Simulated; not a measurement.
# C₃H₉ClO₃Ti: one molecule under many settings, part 2 of 2

Gaussian basis; the settings change from run to run. The steps go on from the part before.

## (6) rPW86-PBE/def2-SVPD

Set apart from the defaults: density fitting with def2-universal-jkfit.

Contents of in.yaml:

```yaml
crystal:
  periodic: [false, false, false]
  atoms:
    - {symbol: C, position_ang: [0.888371, 0.381940, 2.651839]}
    - {symbol: O, position_ang: [1.076715, 0.066690, 1.307872]}
    - {symbol: Ti, position_ang: [0.482665, -0.735761, -0.151932]}
    - {symbol: Cl, position_ang: [1.692571, -2.580088, -0.538797]}
    - {symbol: O, position_ang: [0.626419, 0.366562, -1.527505]}
    - {symbol: C, position_ang: [1.148269, 1.544329, -2.058177]}
    - {symbol: O, position_ang: [-1.215325, -1.177343, 0.071195]}
    - {symbol: C, position_ang: [-2.512742, -1.206693, -0.435714]}
    - {symbol: H, position_ang: [1.615710, -0.159195, 3.264616]}
    - {symbol: H, position_ang: [1.033368, 1.455707, 2.805710]}
    - {symbol: H, position_ang: [-0.120288, 0.111299, 2.981616]}
    - {symbol: H, position_ang: [1.629862, 2.146465, -1.280428]}
    - {symbol: H, position_ang: [1.888609, 1.307332, -2.828298]}
    - {symbol: H, position_ang: [0.346966, 2.133664, -2.514585]}
    - {symbol: H, position_ang: [-2.589450, -0.615208, -1.354225]}
    - {symbol: H, position_ang: [-3.210068, -0.801202, 0.303881]}
    - {symbol: H, position_ang: [-2.800754, -2.238899, -0.656969]}
basis:
  gaussian: {orbitals: def2-SVPD, fitting: {mean_field: def2-universal-jkfit}}
hamiltonian: {xc: {name: rPW86-PBE}}
```

Run with:

```bash
$ dft run in.yaml --threads 4 --pin off --events-out ev --progress --plain --max-ram 66560MiB --backend cpu
```

Output:

```text
Functional definition: rPW86-PBE
  name "rPW86-PBE"
  cite "Murray, Lee & Langreth, J. Chem. Theory Comput. 5, 2754 (2009) doi:10.1021/ct900365q"
  cite "Perdew, Burke & Ernzerhof, Phys. Rev. Lett. 77, 3865 (1996) doi:10.1103/PhysRevLett.77.3865"
  parent pbe
  exchange = rpw86_x
  correlation = pbe_c
1010 factors; integrals over basis functions are off by at most 2.4e-1 eV
mean field evaluation 1: about -45048.7958 eV, gradient 1.1e2 eV
mean field evaluation 2: about -44530.0793 eV, gradient 5.0e2 eV
mean field evaluation 4: about -45047.3560 eV, gradient 1.2e2 eV
mean field evaluation 8: about -45074.0712 eV, gradient 5.0e-1 eV
mean field evaluation 16: about -45074.0717 eV, gradient 3.8e-4 eV
mean field -45074.07173338 eV, -1656.4415838987 hartree, gradient 6.5e-5 eV, S^2 0.000000; 0 other end points of the search recorded, 0 dependent functions left out
reference -45074.07189134 eV, -1656.4415897034 hartree; 45, 45 occupied and 217, 217 virtual orbitals, 1010 factors
Total energy: -45074.07189134 eV, -1656.4415897034 hartree
```

Run time: 8 s. Hardware: 4 threads of AMD EPYC 7R13, shared host; peak memory 0.66 GiB.

## (7) SPW92/x2c-TZVPPall

Set apart from the defaults: charge +1, multiplicity 2, atoms shaken by 0.15 Å.

Contents of in.yaml:

```yaml
crystal:
  periodic: [false, false, false]
  atoms:
    - {symbol: C, position_ang: [0.974660, 0.249796, 2.805510]}
    - {symbol: O, position_ang: [1.183064, -0.023346, 1.013027]}
    - {symbol: Ti, position_ang: [0.464079, -0.477134, -0.415507]}
    - {symbol: Cl, position_ang: [1.748000, -2.610367, -0.396464]}
    - {symbol: O, position_ang: [0.700153, 0.323757, -1.604471]}
    - {symbol: C, position_ang: [1.126236, 1.710991, -2.245229]}
    - {symbol: O, position_ang: [-1.121931, -0.940209, 0.207975]}
    - {symbol: C, position_ang: [-2.562832, -1.366960, -0.265931]}
    - {symbol: H, position_ang: [1.268598, 0.302831, 3.256611]}
    - {symbol: H, position_ang: [1.049376, 1.309477, 3.124144]}
    - {symbol: H, position_ang: [-0.302785, 0.079217, 3.159056]}
    - {symbol: H, position_ang: [1.636856, 2.253267, -1.129494]}
    - {symbol: H, position_ang: [1.839264, 1.424291, -2.693724]}
    - {symbol: H, position_ang: [0.077300, 2.293097, -2.243005]}
    - {symbol: H, position_ang: [-2.632169, -0.593184, -1.362368]}
    - {symbol: H, position_ang: [-3.043130, -0.826818, 0.391000]}
    - {symbol: H, position_ang: [-2.832260, -2.373071, -0.676674]}
basis:
  gaussian: {orbitals: x2c-TZVPPall}
total_charge: 1
magnetization: {spin_polarized: true, initial_magnetization: 1}
hamiltonian: {xc: {name: SPW92}}
```

Run with:

```bash
$ dft run in.yaml --threads 4 --pin off --events-out ev --progress --plain --max-ram 66560MiB --backend cuda --devices 0, --max-vram 37GiB
```

Output, cut to the lines that bear on the results:

```text
Functional definition: SPW92
  name "SPW92"
  cite "Dirac, Proc. Camb. Phil. Soc. 26, 376 (1930) doi:10.1017/S0305004100016108"
  cite "Slater, Phys. Rev. 81, 385 (1951) doi:10.1103/PhysRev.81.385"
  cite "Perdew & Wang, Phys. Rev. B 45, 13244 (1992) doi:10.1103/PhysRevB.45.13244"
[...]
2254 factors; their error is unknown
[...]
mean field -44998.73264927 eV, -1653.6729236242 hartree, gradient 3.1e-6 eV, S^2 0.752342; 18 other end points of the search recorded, 0 dependent functions left out
reference -44998.73270564 eV, -1653.6729256957 hartree; 45, 44 occupied and 373, 374 virtual orbitals, 2254 factors
Total energy: -44998.73270564 eV, -1653.6729256957 hartree
Relativity: scalar
```

Wall time 41 s (1 × H100 (card shared with other runs) with 4 threads of AMD EPYC 7R13, shared host); peak host memory 1 GiB.

⟨S²⟩ 0.752.

## (8) B3LYP/def2-SVPD

Options: D3(BJ) dispersion, relativity set to none.

Contents of in.yaml:

```yaml
crystal:
  periodic: [false, false, false]
  atoms:
    - {symbol: C, position_ang: [0.888371, 0.381940, 2.651839]}
    - {symbol: O, position_ang: [1.076715, 0.066690, 1.307872]}
    - {symbol: Ti, position_ang: [0.482665, -0.735761, -0.151932]}
    - {symbol: Cl, position_ang: [1.692571, -2.580088, -0.538797]}
    - {symbol: O, position_ang: [0.626419, 0.366562, -1.527505]}
    - {symbol: C, position_ang: [1.148269, 1.544329, -2.058177]}
    - {symbol: O, position_ang: [-1.215325, -1.177343, 0.071195]}
    - {symbol: C, position_ang: [-2.512742, -1.206693, -0.435714]}
    - {symbol: H, position_ang: [1.615710, -0.159195, 3.264616]}
    - {symbol: H, position_ang: [1.033368, 1.455707, 2.805710]}
    - {symbol: H, position_ang: [-0.120288, 0.111299, 2.981616]}
    - {symbol: H, position_ang: [1.629862, 2.146465, -1.280428]}
    - {symbol: H, position_ang: [1.888609, 1.307332, -2.828298]}
    - {symbol: H, position_ang: [0.346966, 2.133664, -2.514585]}
    - {symbol: H, position_ang: [-2.589450, -0.615208, -1.354225]}
    - {symbol: H, position_ang: [-3.210068, -0.801202, 0.303881]}
    - {symbol: H, position_ang: [-2.800754, -2.238899, -0.656969]}
basis:
  gaussian: {orbitals: def2-SVPD}
hamiltonian: {xc: {name: B3LYP}, dispersion: d3bj, pseudopotentials: {relativity: none}}
```

Run with:

```bash
$ dft run in.yaml --threads 4 --pin off --events-out ev --progress --plain --max-ram 66560MiB --backend cpu
```

Output, cut to the lines that bear on the results:

```text
Functional definition: B3LYP
  name "B3LYP"
  cite "Stephens, Devlin, Chabalowski & Frisch, J. Phys. Chem. 98, 11623 (1994) doi:10.1021/j100096a001"
  cite "Becke, Phys. Rev. A 38, 3098 (1988) doi:10.1103/PhysRevA.38.3098"
  cite "Lee, Yang & Parr, Phys. Rev. B 37, 785 (1988) doi:10.1103/PhysRevB.37.785"
  cite "Vosko, Wilk & Nusair, Can. J. Phys. 58, 1200 (1980) doi:10.1139/p80-159"
[...]
2400 factors; their error is unknown
[...]
mean field -45030.83337932 eV, -1654.8526036947 hartree, gradient 3.4e-5 eV, S^2 0.000000; 0 other end points of the search recorded, 0 dependent functions left out
reference -45030.83372263 eV, -1654.8526163114 hartree; 45, 45 occupied and 217, 217 virtual orbitals, 2400 factors
Total energy: -45031.50129325 eV, -1654.8771490792 hartree
```

It took 6 s on 4 threads of AMD EPYC 7R13, shared host; peak memory 1 GiB.

## (9) r2SCAN0/aug-pcseg-2

Set apart from the defaults: D4 dispersion.

in.yaml, as its differences from that of step 8:

```diff
@@ -21,3 +21,4 @@
 basis:
-  gaussian: {orbitals: def2-SVPD}
-hamiltonian: {xc: {name: B3LYP}, dispersion: d3bj, pseudopotentials: {relativity: none}}
+  gaussian: {orbitals: aug-pcseg-2}
+hamiltonian: {xc: {name: r2SCAN0}, dispersion: d4}
+output: {forces: true}
```

Run with:

```bash
$ dft run in.yaml --threads 4 --pin off --events-out ev --progress --plain --max-ram 66560MiB --backend cuda --devices 0, --max-vram 37GiB
```

Output, cut to the lines that bear on the results:

```text
Functional definition: r2SCAN0
  name "r2SCAN0"
  cite "Bursch, Neugebauer, Ehlert & Grimme, J. Chem. Phys. 156, 134105 (2022) doi:10.1063/5.0086040"
  cite "Furness, Kaplan, Ning, Perdew & Sun, J. Phys. Chem. Lett. 11, 8208 (2020) doi:10.1021/acs.jpclett.0c02405"
  cite "Furness, Kaplan, Ning, Perdew & Sun, J. Phys. Chem. Lett. 11, 9248 (2020) doi:10.1021/acs.jpclett.0c03077"
  parent r2scan
[...]
2656 factors; their error is unknown
[...]
mean field -45038.50671119 eV, -1655.1345934398 hartree, gradient 4.5e-5 eV, S^2 0.000000; 0 other end points of the search recorded, 0 dependent functions left out
[...]
reference -45038.50673602 eV, -1655.1345943525 hartree; 45, 45 occupied and 569, 569 virtual orbitals, 2656 factors
Total energy: -45038.63789301 eV, -1655.1394142830 hartree
Atom 0 at     0.888371     0.381940     2.651839 Å, force    -0.005142     0.036322     0.144614 eV/Å
[...]
Atom 7 at    -2.512742    -1.206693    -0.435714 Å, force    -0.141989    -0.011674    -0.043612 eV/Å
Atom 8 at     1.615710    -0.159195     3.264616 Å, force    -0.140893     0.102621    -0.124764 eV/Å
Atom 9 at     1.033368     1.455707     2.805710 Å, force    -0.028162    -0.210856    -0.039181 eV/Å
Atom 10 at    -0.120288     0.111299     2.981616 Å, force     0.193415     0.049191    -0.074106 eV/Å
Atom 11 at     1.629862     2.146465    -1.280428 Å, force    -0.096102    -0.123910    -0.143883 eV/Å
Atom 12 at     1.888609     1.307332    -2.828298 Å, force    -0.145406     0.040505     0.152771 eV/Å
Atom 13 at     0.346966     2.133664    -2.514585 Å, force     0.152594    -0.122326     0.092853 eV/Å
Atom 14 at    -2.589450    -0.615208    -1.354225 Å, force     0.024914    -0.112525     0.179137 eV/Å
Atom 15 at    -3.210068    -0.801202     0.303881 Å, force     0.144186    -0.078081    -0.141000 eV/Å
Atom 16 at    -2.800754    -2.238899    -0.656969 Å, force     0.062819     0.200502     0.044049 eV/Å
Dipole moment:    -0.455372     0.692951     0.145250 e Å
```

Wall time 12 s (1 × H100 (card shared with other runs) with 4 threads of AMD EPYC 7R13, shared host); peak host memory 1.4 GiB.

Largest force 0.216 eV/Å, dipole 4.04 D.

## (10) B3LYP5/aug-pcseg-2

in.yaml, as its differences from that of step 9:

```diff
@@ -22,3 +22,2 @@
   gaussian: {orbitals: aug-pcseg-2}
-hamiltonian: {xc: {name: r2SCAN0}, dispersion: d4}
-output: {forces: true}
+hamiltonian: {xc: {name: B3LYP5}}
```

Launched as before.

Output, cut to the lines that bear on the results:

```text
Functional definition: B3LYP5
  name "B3LYP5"
  cite "Stephens, Devlin, Chabalowski & Frisch, J. Phys. Chem. 98, 11623 (1994) doi:10.1021/j100096a001"
  cite "Becke, Phys. Rev. A 38, 3098 (1988) doi:10.1103/PhysRevA.38.3098"
  cite "Lee, Yang & Parr, Phys. Rev. B 37, 785 (1988) doi:10.1103/PhysRevB.37.785"
  cite "Vosko, Wilk & Nusair, Can. J. Phys. 58, 1200 (1980) doi:10.1139/p80-159"
[...]
2628 factors; their error is unknown
[...]
mean field -45039.86074877 eV, -1655.1843534033 hartree, gradient 6.7e-5 eV, S^2 0.000000; 0 other end points of the search recorded, 0 dependent functions left out
reference -45039.86116984 eV, -1655.1843688772 hartree; 45, 45 occupied and 569, 569 virtual orbitals, 2628 factors
Total energy: -45039.86116984 eV, -1655.1843688772 hartree
```

Wall time 7 s (1 × H100 (card shared with other runs) with 4 threads of AMD EPYC 7R13, shared host); peak host memory 1.2 GiB.

## (11) The runs in one table

```
              level  charge  multiplicity  geometry  functions  energy (eV)     time
    wB97X-V/pcseg-2       0             1    shaken        396   -45037.960    9.5 s
    BHLYP/def2-SVPD       0             1    shaken        262   -45020.365      6 s
       PBE0/cc-pVDZ       0             3   relaxed        190   -45019.004     55 s
      wB97M-V/6-31G       1             2   relaxed        114   -45021.359  2.1 min
rPW86-PBE/def2-SVPD       0             1   relaxed        262   -45074.072      8 s
 SPW92/x2c-TZVPPall       1             2    shaken        418   -44998.733     41 s
    B3LYP/def2-SVPD       0             1   relaxed        262   -45031.501      6 s
r2SCAN0/aug-pcseg-2       0             1   relaxed        614   -45038.638     12 s
 B3LYP5/aug-pcseg-2       0             1   relaxed        614   -45039.861      7 s
```

## (12) Summary of results

This closing draws on all 2 parts.

| quantity | value |
| --- | --- |
| runs | 9 |
| quickest | B3LYP/def2-SVPD, 6 s |
| slowest | wB97M-V/6-31G, 2.1 min |
| spread of total energies, same state and geometry | 42.6 eV |

**Reading.** wB97M-V/6-31G took 21 times as long as B3LYP/def2-SVPD. The jobs differ in tasks and options as well as level. Total energies at one charge and spin differ by 43 eV between levels, so only differences within one level mean anything. At the PBE0-D4/def2-TZVP geometry and in the same state, runs without warnings or point charges leave forces up to 0.22 eV/Å (r2SCAN0/aug-pcseg-2), against 10.8 eV/Å where the atoms were moved.
